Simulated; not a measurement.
# YSn3: single points about a listed cell

Aim: see how energy, forces, stress and gap of YSn3 answer to further strains and shifts, swapped elements, other functionals. Nothing is relaxed unless a step says so.

Method: DFT PBE, scalar-relativistic, plane waves, PAW.

1 further run of the same task is left out (set aside as unsound or not needed).

**1. Starting point**

The structure is cubic, space group Pm-3m (No. 221). The conventional cell has a = 4.666 Å, b = 4.666 Å, c = 4.666 Å, α = 90.00°, β = 90.00°, γ = 90.00°. Around Y (site symmetry m-3m) lie 12 Sn at 3.30 Å. Sn (site symmetry 4/mmm) is surrounded by 4 Y at 3.30 Å and 8 Sn at 3.30 Å.

Structure file:

```
CELL_PARAMETERS angstrom
4.66600 0.00000 0.00000
0.00000 4.66600 0.00000
0.00000 0.00000 4.66600
ATOMIC_POSITIONS crystal
Y 0.00000 0.00000 0.00000
Sn 0.00000 0.50000 0.50000
Sn 0.50000 0.00000 0.50000
Sn 0.50000 0.50000 0.00000
```

The structure comes from the Crystallography Open Database.

**2. One element swapped, cell strained: Sn → Pb, first probe**

The change: Pb takes all sites of Sn, and lengths are scaled by 1.021 as a first guess of the size; strain xx, yy, zz, yz, xz, xy = +2.2, +2.2, +2.2, +0.0, +0.0, +0.0 %.

Input file input.yaml:

```yaml
crystal:
  lattice:
    - [4.8679246168, 0.0, 0.0]
    - [0.0, 4.8679246168, 0.0]
    - [0.0, 0.0, 4.8679246168]
  atoms:
    - { symbol: "Y", position: [0.0, 0.0, 0.0] }
    - { symbol: Pb, position: [0.0, 0.5, 0.5] }
    - { symbol: Pb, position: [0.5, 0.0, 0.5] }
    - { symbol: Pb, position: [0.5, 0.5, 0.0] }
basis:
  ecutwfc: 420
kpoints:
  mp_grid: { grid: [4, 4, 4] }
hamiltonian:
  xc: pbe
scf:
  occupations: { method: gaussian, width: 0.1 }
output:
  forces: true
  stress: true
  eigenvalues: true
```

Output, shortened:

```text
[...]
SCF converged after 6 iterations
Free energy (F): -39569.026951 eV
[...]
E sigma→0 (E₀):  -39569.019874 eV
Entropy (-TS):   -0.014153 eV (-3.538 meV/atom)
Fermi energy:    11.747102 eV
[...]
--- Forces (eV/Å), atoms counted from 1 ---
  atom   1  Y     -0.00000000     0.00000000    -0.00000000
  atom   2  Pb     0.00000000     0.00000000    -0.00000000
  atom   3  Pb     0.00000000    -0.00000000    -0.00000000
  atom   4  Pb     0.00000000     0.00000000     0.00000000
[...]
--- Stress (GPa, compression-positive) ---
        1.252331       0.000000       0.000000
        0.000000       1.252331       0.000000
       -0.000000       0.000000       1.252331
  P = ⅓ Tr σ = 1.2523 GPa (12.523 kbar)
--- Band table (eV; the first three rows and the last of 10) ---
[...]
```

Wall time 1.9 s (1 thread of an Arm CPU, shared host); peak memory 0.35 GiB.

**3. One element swapped, cell strained: Sn → Pb**

input.yaml: that of step 2 with these lines changed.

```diff
@@ -13,3 +13,3 @@
 kpoints:
-  mp_grid: { grid: [4, 4, 4] }
+  mp_grid: { grid: [10, 10, 10] }
 hamiltonian:
```

Output, shortened:

```text
Warning: RAYON_NUM_THREADS=1 ignored (pool sized by the plan → 1); use --threads N
[...]
Pseudopotentials: kind: paw
Pseudopotential: Y, paw, valence charge 11, recommended cutoff 420 eV (normal), Y.paw
Pseudopotential: Pb, paw, valence charge 14, recommended cutoff 420 eV (normal), Pb.paw
Functional definition: PBE
[...]
Crystal: 4 atoms, lattice volume = 115.354 Å³
Basis set: ecut = 420 eV, 2301 PW (Γ), exchange–correlation on 72×72×72 points (8 copies of the dense FFT grid, shifted against one another)
Bands: 32, of which v1, the nominal top of the filled ones, is band 27 counted from 1 (26 counted from 0)
Symmetry: 48 space group operations
Space group: Pm-3m (ITA 221), of the structure as read, at distance tolerance 4.9e-5 Å
k-points: 56 of 1000
[...]
SCF iter   1: F=—  HF=-39569.079252 eV  |F-HF|=—  |Δ(HF+E_count)|=         —  Δρ=1.49e-3  dr2=7.93e-3  ethr=1.77e-3  ⟨swp⟩=6.7  Hψ=7694  notcnv=0
[...]
SCF iter   6: F=-39569.079514 eV  HF=-39569.079514 eV  |F-HF|=1.08e-8  |Δ(HF+E_count)|=  6.55e-10  Δρ=5.78e-6  dr2=4.73e-8  ethr=1.89e-10  ⟨swp⟩=9.0  Hψ=9192  notcnv=0
[...]
SCF converged after 6 iterations
Free energy (F): -39569.079514 eV
[...]
E sigma→0 (E₀):  -39569.074219 eV
Entropy (-TS):   -0.010589 eV (-2.647 meV/atom)
Fermi energy:    11.735671 eV
[...]
--- Forces (eV/Å), atoms counted from 1 ---
  atom   1  Y     -0.00000000    -0.00000000     0.00000000
  atom   2  Pb     0.00000000     0.00000000     0.00000000
  atom   3  Pb    -0.00000000    -0.00000000     0.00000000
  atom   4  Pb     0.00000000    -0.00000000     0.00000000
[...]
--- Stress (GPa, compression-positive) ---
        0.963337      -0.000000       0.000000
        0.000000       0.963337       0.000000
        0.000000       0.000000       0.963337
  P = ⅓ Tr σ = 0.9633 GPa (9.633 kbar)
--- Band table (eV; the first three rows and the last of 56) ---
[...]
```

Run time: 9 s. Hardware: 1 thread of an Arm CPU, shared host; peak memory 0.45 GiB.

**4. A distortion of lower symmetry**

What differs from the listed cell: strain xx, yy, zz, yz, xz, xy = +0.5, +0.5, +2.0, +0.0, +0.0, +0.0 %; atoms moved by 0.25 Å root mean square, at most 0.35 Å.

Input file input.yaml:

```yaml
crystal:
  lattice:
    - [4.69161634, 0.0, 0.0]
    - [0.0, 4.69161634, 0.0]
    - [0.0, 0.0, 4.76160634]
  atoms:
    - { symbol: "Y", position: [0.0, 0.0, 0.0] }
    - { symbol: Sn, position: [0.0, 0.5, 0.4242277345] }
    - { symbol: Sn, position: [0.5, 0.0, 0.5757722655] }
    - { symbol: Sn, position: [0.5, 0.5, 0.0] }
basis:
  ecutwfc: 420
kpoints:
  mp_grid: { grid: [8, 8, 8] }
hamiltonian:
  xc: pbe
scf:
  occupations: { method: gaussian, width: 0.1 }
output:
  forces: true
  stress: true
  eigenvalues: true
```

Output, shortened:

```text
Warning: RAYON_NUM_THREADS=1 ignored (pool sized by the plan → 1); use --threads N
[...]
Pseudopotentials: kind: paw
Pseudopotential: Y, paw, valence charge 11, recommended cutoff 420 eV (normal), Y.paw
Pseudopotential: Sn, paw, valence charge 14, recommended cutoff 420 eV (normal), Sn.paw
Functional definition: PBE
[...]
Crystal: 4 atoms, lattice volume = 104.809 Å³
Basis set: ecut = 420 eV, 2055 PW (Γ), exchange–correlation on 64×64×64 points (8 copies of the dense FFT grid, shifted against one another)
Bands: 32, of which v1, the nominal top of the filled ones, is band 27 counted from 1 (26 counted from 0)
Symmetry: 8 space group operations
Space group: P-4m2 (ITA 115), of the structure as read, at distance tolerance 4.7e-5 Å
k-points: 75 of 512 (time reversal used)
[...]
SCF iter   1: F=—  HF=-21922.555562 eV  |F-HF|=—  |Δ(HF+E_count)|=         —  Δρ=1.59e-3  dr2=7.22e-3  ethr=1.77e-3  ⟨swp⟩=6.1  Hψ=9958  notcnv=0
[...]
SCF iter   6: F=-21922.554991 eV  HF=-21922.554991 eV  |F-HF|=6.24e-9  |Δ(HF+E_count)|=   4.05e-8  Δρ=5.21e-6  dr2=3.94e-8  ethr=1.89e-10  ⟨swp⟩=8.4  Hψ=10378  notcnv=0
[...]
SCF converged after 6 iterations
Free energy (F): -21922.554991 eV
[...]
E sigma→0 (E₀):  -21922.547144 eV
Entropy (-TS):   -0.015693 eV (-3.923 meV/atom)
Fermi energy:    11.869387 eV
[...]
--- Forces (eV/Å), atoms counted from 1 ---
  atom   1  Y     -0.00000000     0.00000000     0.00000000
  atom   2  Sn    -0.00000000     0.00000000     1.30380004
  atom   3  Sn     0.00000000     0.00000000    -1.30380004
  atom   4  Sn     0.00000000     0.00000000     0.00000000
[...]
--- Stress (GPa, compression-positive) ---
        3.094218       0.000000      -0.000000
        0.000000       3.094218       0.000000
       -0.000000       0.000000       1.983895
  P = ⅓ Tr σ = 2.7241 GPa (27.241 kbar)
--- Band table (eV; the first three rows and the last of 75) ---
[...]
```

Run time: 15 s. Hardware: 1 thread of an Arm CPU, shared host; peak memory 0.44 GiB.

Sizes of the forces (eV/Å): Y1 0.00, Sn2 1.30, Sn3 1.30, Sn4 0.00.

**5. Functional and cell changed: r2SCAN**

What differs from the listed cell: strain xx, yy, zz, yz, xz, xy = +5.0, +5.0, +5.0, +0.0, +0.0, +0.0 %.

Input file input.yaml:

```yaml
crystal:
  lattice:
    - [4.8983668, 0.0, 0.0]
    - [0.0, 4.8983668, 0.0]
    - [0.0, 0.0, 4.8983668]
  atoms:
    - { symbol: "Y", position: [0.0, 0.0, 0.0] }
    - { symbol: Sn, position: [0.0, 0.5, 0.5] }
    - { symbol: Sn, position: [0.5, 0.0, 0.5] }
    - { symbol: Sn, position: [0.5, 0.5, 0.0] }
basis:
  ecutwfc: 500
kpoints:
  mp_grid: { grid: [10, 10, 10] }
hamiltonian:
  xc: r2scan
scf:
  occupations: { method: gaussian, width: 0.1 }
output:
  forces: true
  stress: true
  eigenvalues: true
  populations: true
```

Output, shortened:

```text
Warning: RAYON_NUM_THREADS=1 ignored (pool sized by the plan → 1); use --threads N
[...]
Pseudopotentials: kind: paw
Pseudopotential: Y, paw, valence charge 11, recommended cutoff 500 eV (meta_gga), Y.paw
Pseudopotential: Sn, paw, valence charge 14, recommended cutoff 500 eV (meta_gga), Sn.paw
Functional definition: r2SCAN
[...]
Crystal: 4 atoms, lattice volume = 117.531 Å³
Basis set: ecut = 500 eV, 2945 PW (Γ), exchange–correlation on 144×144×144 points (64 copies of the dense FFT grid, shifted against one another)
Bands: 32, of which v1, the nominal top of the filled ones, is band 27 counted from 1 (26 counted from 0)
Symmetry: 48 space group operations
Space group: Pm-3m (ITA 221), of the structure as read, at distance tolerance 4.9e-5 Å
k-points: 56 of 1000
[...]
SCF converged after 7 iterations
Free energy (F): -21976.976008 eV
[...]
E sigma→0 (E₀):  -21976.970704 eV
Entropy (-TS):   -0.010607 eV (-2.652 meV/atom)
Fermi energy:    10.260241 eV
[...]
--- Forces (eV/Å), atoms counted from 1 ---
  atom   1  Y     -0.00000000     0.00000000     0.00000000
  atom   2  Sn     0.00000000     0.00000000     0.00000000
  atom   3  Sn     0.00000000    -0.00000000     0.00000000
  atom   4  Sn     0.00000000     0.00000000     0.00000000
[...]
--- Stress (GPa, compression-positive) ---
       -5.957151       0.000000      -0.000000
        0.000000      -5.957151       0.000000
        0.000000       0.000000      -5.957151
  P = ⅓ Tr σ = -5.9572 GPa (-59.572 kbar)
--- Band table (eV; the first three rows and the last of 56) ---
[...]
--- Löwdin populations: 4 sites ---
  site symbol       q [e]
     0      Y     10.4687
     1     Sn     14.1326
     2     Sn     14.1326
     3     Sn     14.1326
  spilling = 0.002516 (of n_electrons = 53.000000)
```

Wall time 25 s (1 thread of an Arm CPU, shared host); peak memory 0.65 GiB.

Site by site:

```csv
atom,Löwdin electrons
Y1,10.47
Sn2,14.13
Sn3,14.13
Sn4,14.13
```

**6. Results**

| step | case | energy (meV/atom) | pressure (GPa) | largest force (eV/Å) | gap on the mesh (eV) |
| --- | --- | --- | --- | --- | --- |
| 3 | one element swapped, cell strained: Sn → Pb | n/a | 1.0 | 0.00 | 0.00 |
| 4 | a distortion of lower symmetry | +0.0 | 2.7 | 1.30 | 0.00 |
| 5 | functional and cell changed: r2SCAN | n/a | -6.0 | 0.00 | 0.00 |

Energies are counted from step 4, with the smearing taken to zero. Other atoms or functionals have another zero of energy (n/a). A gap of 0.00 means none on the mesh at this level.

**Reading.** The runs treat Pb without spin-orbit coupling.
